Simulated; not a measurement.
Molecular dynamics of ScF$_{3}$

Input file:

```yaml
crystal:
  lattice:
    - [-5.14581, -2.970935, 4.848582]
    - [5.14581, -2.970935, 4.848582]
    - [0.0, 5.94187, 4.848582]
  atoms:
    - { symbol: Sc, position: [0.0, 0.0, 0.0] }
    - { symbol: Sc, position: [0.5, 0.5, 0.5] }
    - { symbol: F, position: [0.43455, 0.75, 0.56545] }
    - { symbol: F, position: [0.56545, 0.43455, 0.75] }
    - { symbol: F, position: [0.75, 0.56545, 0.43455] }
    - { symbol: F, position: [0.56545, 0.25, 0.43455] }
    - { symbol: F, position: [0.43455, 0.56545, 0.25] }
    - { symbol: F, position: [0.25, 0.43455, 0.56545] }
    - { symbol: Sc, position: [0.5, 0.5, 0.0] }
    - { symbol: Sc, position: [0.0, 0.0, 0.5] }
    - { symbol: F, position: [0.93455, 0.25, 0.56545] }
    - { symbol: F, position: [0.06545, 0.93455, 0.75] }
    - { symbol: F, position: [0.25, 0.06545, 0.43455] }
    - { symbol: F, position: [0.06545, 0.75, 0.43455] }
    - { symbol: F, position: [0.93455, 0.06545, 0.25] }
    - { symbol: F, position: [0.75, 0.93455, 0.56545] }
    - { symbol: Sc, position: [0.5, 0.0, 0.5] }
    - { symbol: Sc, position: [0.0, 0.5, 0.0] }
    - { symbol: F, position: [0.93455, 0.75, 0.06545] }
    - { symbol: F, position: [0.06545, 0.43455, 0.25] }
    - { symbol: F, position: [0.25, 0.56545, 0.93455] }
    - { symbol: F, position: [0.06545, 0.25, 0.93455] }
    - { symbol: F, position: [0.93455, 0.56545, 0.75] }
    - { symbol: F, position: [0.75, 0.43455, 0.06545] }
    - { symbol: Sc, position: [0.0, 0.5, 0.5] }
    - { symbol: Sc, position: [0.5, 0.0, 0.0] }
    - { symbol: F, position: [0.43455, 0.25, 0.06545] }
    - { symbol: F, position: [0.56545, 0.93455, 0.25] }
    - { symbol: F, position: [0.75, 0.06545, 0.93455] }
    - { symbol: F, position: [0.56545, 0.75, 0.93455] }
    - { symbol: F, position: [0.43455, 0.06545, 0.75] }
    - { symbol: F, position: [0.25, 0.93455, 0.06545] }
basis:
  ecutwfc: 420.0
kpoints:
  mp_grid: { grid: [2, 2, 2] }
hamiltonian:
  xc: pbe
scf:
  occupations: { method: fermi_dirac, width: 0.05 }
  lower_state_search: "off"
md:
  timestep: 2
  n_steps: 380
  ensemble: nvt_langevin
  temperature: 700.0
  initial_velocities: maxwell_boltzmann
  seed: 435262
  friction: 0.02
```

Command:

```bash
$ dft run input.yaml --threads 4 --pin off --max-ram 10240MiB --backend cpu --events-out ev --progress --plain --runs-dir out
```

It starts from an unrelaxed structure (largest force component 0.08 eV/Å).

Output, in part (step lines):

```
md step     0: t =     0.00 fs  T =   678.1 K  F+E_penalty+E_count = -36546.72065078 eV  E_kin = 2.804942 eV  (6 SCF iters)
md step     1: t =     2.00 fs  T =   658.3 K  F+E_penalty+E_count = -36546.68081014 eV  E_kin = 2.722971 eV  (8 SCF iters)
md step     2: t =     4.00 fs  T =   643.9 K  F+E_penalty+E_count = -36546.57264705 eV  E_kin = 2.663350 eV  (8 SCF iters)
md step     3: t =     6.00 fs  T =   621.5 K  F+E_penalty+E_count = -36546.40711572 eV  E_kin = 2.570625 eV  (8 SCF iters)
md step     4: t =     8.00 fs  T =   600.6 K  F+E_penalty+E_count = -36546.20369415 eV  E_kin = 2.484340 eV  (8 SCF iters)
md step     5: t =    10.00 fs  T =   578.3 K  F+E_penalty+E_count = -36545.97780151 eV  E_kin = 2.391855 eV  (6 SCF iters)
md step     6: t =    12.00 fs  T =   553.4 K  F+E_penalty+E_count = -36545.74064546 eV  E_kin = 2.289139 eV  (7 SCF iters)
md step     7: t =    14.00 fs  T =   459.0 K  F+E_penalty+E_count = -36545.51372938 eV  E_kin = 1.898682 eV  (6 SCF iters)
[... lines left out ...]
md step   380: t =   760.00 fs  T =   620.3 K  F+E_penalty+E_count = -36543.38252908 eV  E_kin = 2.565773 eV  (8 SCF iters)
```

The steps, from the saved trajectory:

```json
{"time (fs)": "0", "T (K)": "678", "potential energy less start (eV)": "0.000"}
{"time (fs)": "24", "T (K)": "459", "potential energy less start (eV)": "1.625"}
{"time (fs)": "48", "T (K)": "440", "potential energy less start (eV)": "2.376"}
{"time (fs)": "72", "T (K)": "511", "potential energy less start (eV)": "2.283"}
{"time (fs)": "96", "T (K)": "508", "potential energy less start (eV)": "1.969"}
{"time (fs)": "120", "T (K)": "517", "potential energy less start (eV)": "2.470"}
{"time (fs)": "144", "T (K)": "601", "potential energy less start (eV)": "2.766"}
{"time (fs)": "168", "T (K)": "541", "potential energy less start (eV)": "2.613"}
{"time (fs)": "192", "T (K)": "746", "potential energy less start (eV)": "2.720"}
{"time (fs)": "216", "T (K)": "674", "potential energy less start (eV)": "3.131"}
{"time (fs)": "240", "T (K)": "700", "potential energy less start (eV)": "3.336"}
{"time (fs)": "264", "T (K)": "834", "potential energy less start (eV)": "2.737"}
{"time (fs)": "288", "T (K)": "698", "potential energy less start (eV)": "2.719"}
{"time (fs)": "312", "T (K)": "582", "potential energy less start (eV)": "2.581"}
{"time (fs)": "336", "T (K)": "567", "potential energy less start (eV)": "2.890"}
{"time (fs)": "360", "T (K)": "749", "potential energy less start (eV)": "2.896"}
{"time (fs)": "384", "T (K)": "899", "potential energy less start (eV)": "3.033"}
{"time (fs)": "408", "T (K)": "864", "potential energy less start (eV)": "3.066"}
{"time (fs)": "432", "T (K)": "770", "potential energy less start (eV)": "2.784"}
{"time (fs)": "456", "T (K)": "777", "potential energy less start (eV)": "2.561"}
{"time (fs)": "480", "T (K)": "930", "potential energy less start (eV)": "2.614"}
{"time (fs)": "504", "T (K)": "867", "potential energy less start (eV)": "3.044"}
{"time (fs)": "528", "T (K)": "713", "potential energy less start (eV)": "3.055"}
{"time (fs)": "552", "T (K)": "694", "potential energy less start (eV)": "2.671"}
{"time (fs)": "576", "T (K)": "559", "potential energy less start (eV)": "2.683"}
{"time (fs)": "600", "T (K)": "756", "potential energy less start (eV)": "2.523"}
{"time (fs)": "624", "T (K)": "683", "potential energy less start (eV)": "2.700"}
{"time (fs)": "648", "T (K)": "865", "potential energy less start (eV)": "2.750"}
{"time (fs)": "672", "T (K)": "845", "potential energy less start (eV)": "2.340"}
{"time (fs)": "696", "T (K)": "708", "potential energy less start (eV)": "3.235"}
{"time (fs)": "720", "T (K)": "749", "potential energy less start (eV)": "3.263"}
{"time (fs)": "744", "T (K)": "637", "potential energy less start (eV)": "2.757"}
```

The run went to its last step. A run of 0.76 ps of so small a system gives no equilibrium averages.

Mean squared displacements from the first frame to the last, about the centre of mass: Sc 0.03 Å², F 0.10 Å².

Last frame:

```xyz
32
Lattice="-5.1458 -2.9709 4.8486 5.1458 -2.9709 4.8486 0.0000 5.9419 4.8486" Properties=species:S:1:pos:R:3
Sc -0.168 0.363 0.111
Sc 0.127 0.353 7.314
F 1.816 0.094 8.078
F -0.958 1.882 8.372
F -0.856 -0.833 8.484
F -1.228 0.800 5.992
F 0.486 -1.280 6.094
F 1.031 1.924 6.079
Sc -0.155 -2.738 4.936
Sc 0.030 3.399 2.515
F -3.587 0.362 8.615
F 4.380 1.808 8.701
F -0.878 1.958 3.502
F 3.744 0.547 5.849
F -4.479 -1.172 6.215
F 1.099 -1.257 10.740
Sc -2.490 1.977 4.797
Sc 2.383 -1.040 2.574
F -1.085 -4.306 8.617
F 1.760 0.379 3.748
F 1.340 3.607 8.485
F 0.895 5.047 6.455
F -1.712 0.731 10.601
F -1.626 -2.614 6.527
Sc 2.740 2.029 4.836
Sc -2.674 -1.147 2.524
F -1.163 -1.462 3.886
F 2.088 -2.508 8.517
F -3.765 3.593 8.705
F 1.038 1.742 10.805
F -1.945 3.532 6.202
F 3.130 -2.907 5.875
```

Run time: 25 min on 4 threads of Intel(R) Xeon(R) 6975P-C (Granite Rapids), with other jobs on the host, peak memory 2.2 GiB.
